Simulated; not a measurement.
**BClH₄OSi: trial inputs and their diagnosis**

3 inputs were typed for BClH₄OSi. Each is run as it stands; the log then has to tell whether the result can be used.

Computed with an electronic-structure code, Gaussian basis. Level: the settings change from run to run.

## Step 1: The molecule

An earlier PBE0-D4 in a triple-zeta def2 set relaxation fixed the geometry.

SMILES `OB([SiH3])Cl`, 8 atoms, charge 0, spin multiplicity 1.

Atoms are counted from 1 here; the program's logs count them from 0.

Bond lengths: O1–B2 1.343 Å, O1–H5 0.965 Å, B2–Si3 2.023 Å, B2–Cl4 1.779 Å, Si3–H6 1.486 Å, Si3–H7 1.488 Å, Si3–H8 1.488 Å. Angles: B2–O1–H5 113.9°, O1–B2–Si3 121.8°, O1–B2–Cl4 119.2°, Si3–B2–Cl4 119.0°, B2–Si3–H6 112.1°, B2–Si3–H7 109.2°, B2–Si3–H8 109.2°, H6–Si3–H7 109.1°, H6–Si3–H8 109.1°, H7–Si3–H8 108.1°.

## Step 2: Attempt 1

in.yaml reads:

```yaml
crystal:
  periodic: [false, false, false]
  atoms:
    - {symbol: O, position_ang: [-0.463387, 1.550875, -0.887962]}
    - {symbol: B, position_ang: [-0.138061, 0.255272, -0.750147]}
    - {symbol: Si, position_ang: [0.266281, -0.556197, 1.058368]}
    - {symbol: Cl, position_ang: [-0.059070, -0.776790, -2.196423]}
    - {symbol: H, position_ang: [-0.632477, 1.816924, -1.799569]}
    - {symbol: H, position_ang: [0.148712, 0.439360, 2.155935]}
    - {symbol: H, position_ang: [1.647883, -1.109108, 1.049146]}
    - {symbol: H, position_ang: [-0.677883, -1.677437, 1.314953]}
basis:
  gaussian: {orbitals: aug-cc-pVDZ, final_grid: {core_spheres: 1, valence_spheres: 1, degree: 1}}
hamiltonian: {xc: {name: wB97M-V}}
output: {forces: true}
```

The run is started by

```
> dft run in.yaml --threads 2 --pin off --events-out ev --progress --plain --max-ram 4352MiB
```

Log:

```text
Functional definition: wB97M-V
  name "wB97M-V"
  cite "Mardirossian & Head-Gordon, J. Chem. Phys. 144, 214110 (2016) doi:10.1063/1.4952647"
  cite "Becke, J. Chem. Phys. 107, 8554 (1997) doi:10.1063/1.475007"
  cite "Vydrov & Van Voorhis, J. Chem. Phys. 133, 244103 (2010) doi:10.1063/1.3521275"
  # Of w^i u^j: cxij and so on, Table III.
  parameter omega = 0.3/bohr
  parameter cx = 0.15
  parameter cx01 = 1.007
  parameter cx10 = 0.259
  parameter css00 = 0.443
  parameter css04 = -1.437
  parameter css10 = -4.535
  parameter css20 = -3.390
  parameter css43 = 4.278
  parameter cos00 = 1.000
  parameter cos10 = 1.358
  parameter cos20 = 2.924
  parameter cos21 = -8.812
  parameter cos60 = -1.390
  parameter cos61 = 9.142
  parameter b = 6.0
  parameter c = 0.01
  gx(w, u) = 1 - cx + cx01*u + cx10*w
  gss(w, u) = css00 + css04*u^4 + css10*w + css20*w^2 + css43*w^4*u^3
  gos(w, u) = cos00 + cos10*w + (cos20 + cos21*u)*w^2 + (cos60 + cos61*u)*w^6
  exchange = spin_sum(e_x_unif_sr(omega)*gx(b97_w, b97_u_x)) + cx*exact_x_sr(omega) + exact_x_lr(omega)
  correlation = spin_sum(e_c_pw_mod_same_spin*gss(b97_w, b97_u_same))
      + integral(e_c_pw_mod_opposite_spin*gos(b97_w_opposite, b97_u_opposite)) + vv10(b, c)
1327 factors; integrals over basis functions are off by at most 6.7e-4 eV
518 factors; integrals over basis functions are off by at most 1.4e-5 eV
mean field evaluation 1: about -23185.6727 eV, gradient 4.3e1 eV
mean field evaluation 2: about -23184.8557 eV, gradient 5.1e1 eV
mean field evaluation 4: about -23189.1597 eV, gradient 9.9e-1 eV
mean field evaluation 8: about -23178.1334 eV, gradient 7.7e0 eV
mean field evaluation 16: about -23178.8736 eV, gradient 8.0e-2 eV
mean field -23178.87370384 eV, -851.8078974114 hartree, gradient 5.6e-5 eV, S^2 0.000000; 0 other end points of the search recorded, 0 dependent functions left out
the calculation of the forces begins
reference -23178.87396848 eV, -851.8079071367 hartree; 24, 24 occupied and 112, 112 virtual orbitals, 1327 factors
Total energy: -23178.87396848 eV, -851.8079071367 hartree
Atom 0 at    -0.463387     1.550875    -0.887962 Å, force     3.534755   -14.202045     0.778821 eV/Å
Atom 1 at    -0.138061     0.255272    -0.750147 Å, force    -2.928329     5.314674   -14.537083 eV/Å
Atom 2 at     0.266281    -0.556197     1.058368 Å, force    -1.038723     2.306729    -4.249669 eV/Å
Atom 3 at    -0.059070    -0.776790    -2.196423 Å, force    -1.037959     8.911593     9.726320 eV/Å
Atom 4 at    -0.632477     1.816924    -1.799569 Å, force     2.599785    -6.627361     8.746370 eV/Å
Atom 5 at     0.148712     0.439360     2.155935 Å, force    -0.042838     0.091600    -0.144354 eV/Å
Atom 6 at     1.647883    -1.109108     1.049146 Å, force     0.242842     2.362269    -0.270780 eV/Å
Atom 7 at    -0.677883    -1.677437     1.314953 Å, force    -1.329534     1.842540    -0.049626 eV/Å
Dipole moment:     0.008416    -0.147957    -0.213037 e Å
```

It took 17 s on 2 threads of Arm Neoverse V2, shared host; peak memory 0.42 GiB.

Diagnosis: It ended without an error, which proves nothing about the input. The integration grid is far too coarse. Its energy carries the error of the grid. Cure: drop final_grid and take the default grid.

## Step 3: Attempt 2

in.yaml reads:

```yaml
crystal:
  periodic: [false, false, false]
  atoms:
    - {symbol: O, position_ang: [-0.463387, 1.550875, -0.887962]}
    - {symbol: B, position_ang: [-0.138061, 0.255272, -0.750147]}
    - {symbol: Si, position_ang: [0.266281, -0.556197, 1.058368]}
    - {symbol: Cl, position_ang: [-0.059070, -0.776790, -2.196423]}
    - {symbol: H, position_ang: [-0.632477, 1.816924, -1.799569]}
    - {symbol: H, position_ang: [0.148712, 0.439360, 2.155935]}
    - {symbol: H, position_ang: [1.647883, -1.109108, 1.049146]}
    - {symbol: H, position_ang: [-0.677883, -1.677437, 1.314953]}
basis:
  gaussian: {orbitals: pcseg-2, point_charges: [{charge: 0.50, position_ang: [6.624, 0.750, 0.202]}]}
hamiltonian: {xc: {name: HF}}
correlation: {method: mp2, frozen_orbitals: {O: 9}}
```

The command is unchanged.

Log:

```text
Functional definition: HF
  name "HF"
  cite "Fock, Z. Phys. 61, 126 (1930) doi:10.1007/BF01340294"
  parent pbe
  exchange = exact_x
  correlation = 0
Error: "frozen_orbitals" has no count for B
```

Wall time 0.05 s (2 threads of Arm Neoverse V2, shared host).

What is wrong: The program refused the input. Frozen orbitals are typed for one element alone, and the program wants a count for each. Cure: leave frozen_orbitals out, or give every element a count that its core really has, and remove the point charge.

## Step 4: Attempt 3

in.yaml reads:

```yaml
crystal:
  periodic: [false, false, false]
  atoms:
    - {symbol: O, position_ang: [-1.019451, 3.411924, -1.953517]}
    - {symbol: B, position_ang: [-0.303735, 0.561599, -1.650324]}
    - {symbol: Si, position_ang: [0.585819, -1.223634, 2.328409]}
    - {symbol: Cl, position_ang: [-0.129954, -1.708937, -4.832130]}
    - {symbol: H, position_ang: [-1.391449, 3.997234, -3.959051]}
    - {symbol: H, position_ang: [0.327167, 0.966593, 4.743057]}
    - {symbol: H, position_ang: [3.625343, -2.440039, 2.308121]}
    - {symbol: H, position_ang: [-1.491343, -3.690361, 2.892897]}
basis:
  gaussian: {orbitals: aug-cc-pVTZ}
hamiltonian: {xc: {name: PBE0-DH}}
output: {forces: true}
```

Launched as before.

Log:

```text
Functional definition: PBE0-DH
  name "PBE0-DH"
  cite "Brémond & Adamo, J. Chem. Phys. 135, 024106 (2011) doi:10.1063/1.3604569"
  cite "Perdew, Burke & Ernzerhof, Phys. Rev. Lett. 77, 3865 (1996) doi:10.1103/PhysRevLett.77.3865"
  parameter a = 1/2
  parameter c = 1/8
  exchange = (1 - a)*pbe_x + a*exact_x
  correlation = (1 - c)*pbe_c + c*(mp2_os + mp2_ss)
1612 factors; integrals over basis functions are off by at most 7.4e-4 eV
mean field evaluation 1: about -23121.5043 eV, gradient 8.1e1 eV
mean field evaluation 2: about -23121.5086 eV, gradient 8.1e1 eV
mean field evaluation 4: about -23129.5599 eV, gradient 5.3e1 eV
mean field evaluation 8: about -23128.5079 eV, gradient 4.1e1 eV
mean field evaluation 16: about -23144.1656 eV, gradient 2.0e0 eV
mean field evaluation 32: about -23144.2275 eV, gradient 1.1e-5 eV
mean field evaluation 64: about -23144.2272 eV, gradient 6.3e-2 eV
mean field evaluation 96: about -23144.2275 eV, gradient 3.5e-2 eV
mean field evaluation 128: about -23105.7486 eV, gradient 3.5e1 eV
mean field evaluation 160: about -23144.1474 eV, gradient 2.7e-1 eV
mean field evaluation 192: about -23130.4448 eV, gradient 1.4e1 eV
mean field -23144.22752484 eV, -850.5346738170 hartree, gradient 1.2e-6 eV, S^2 0.000000; 8 other end points of the search recorded, 0 dependent functions left out; unrestricted orbitals would lower it
12 core orbitals not correlated: weight in the atoms' cores, before any rotation towards them, 1.000 or more for the frozen orbitals, at most 0.000 for the correlated occupied ones
reference -23144.22759769 eV, -850.5346764941 hartree; 12, 12 occupied and 260, 260 virtual orbitals, 1612 factors
second order -39.94170079 eV of doubles, -0.00000000 eV of singles
the calculation of the forces begins
Error: SIGTERM received: run cancelled behind 213 evaluations of the mean field
```

Wall time 91 s (2 threads of Arm Neoverse V2, shared host).

Diagnosis: Time ran out. The geometry is stretched to more than twice its size. The shortest distance is 2.12 Å (O1–H5), against 0.96 Å in the relaxed molecule. To mend it, use the relaxed coordinates.

## Step 5: Summary

```tsv
attempt	level	ended	cause	time
1	wB97M-V/aug-cc-pVDZ	converged	the integration grid is far too coarse	17 s
2	MP2/pcseg-2	refused	frozen orbitals are typed for one element alone, and the program wants a count for each	0.05 s
3	PBE0-DH/aug-cc-pVTZ	timeout	the geometry is stretched to more than twice its size	91 s
```

**Reading.** 1 converged, 1 refused, 1 timeout. A refusal costs next to no computing time. The dangerous case is the input that converges on a wrong geometry, charge, spin, basis or grid: often only a look at the input shows it.
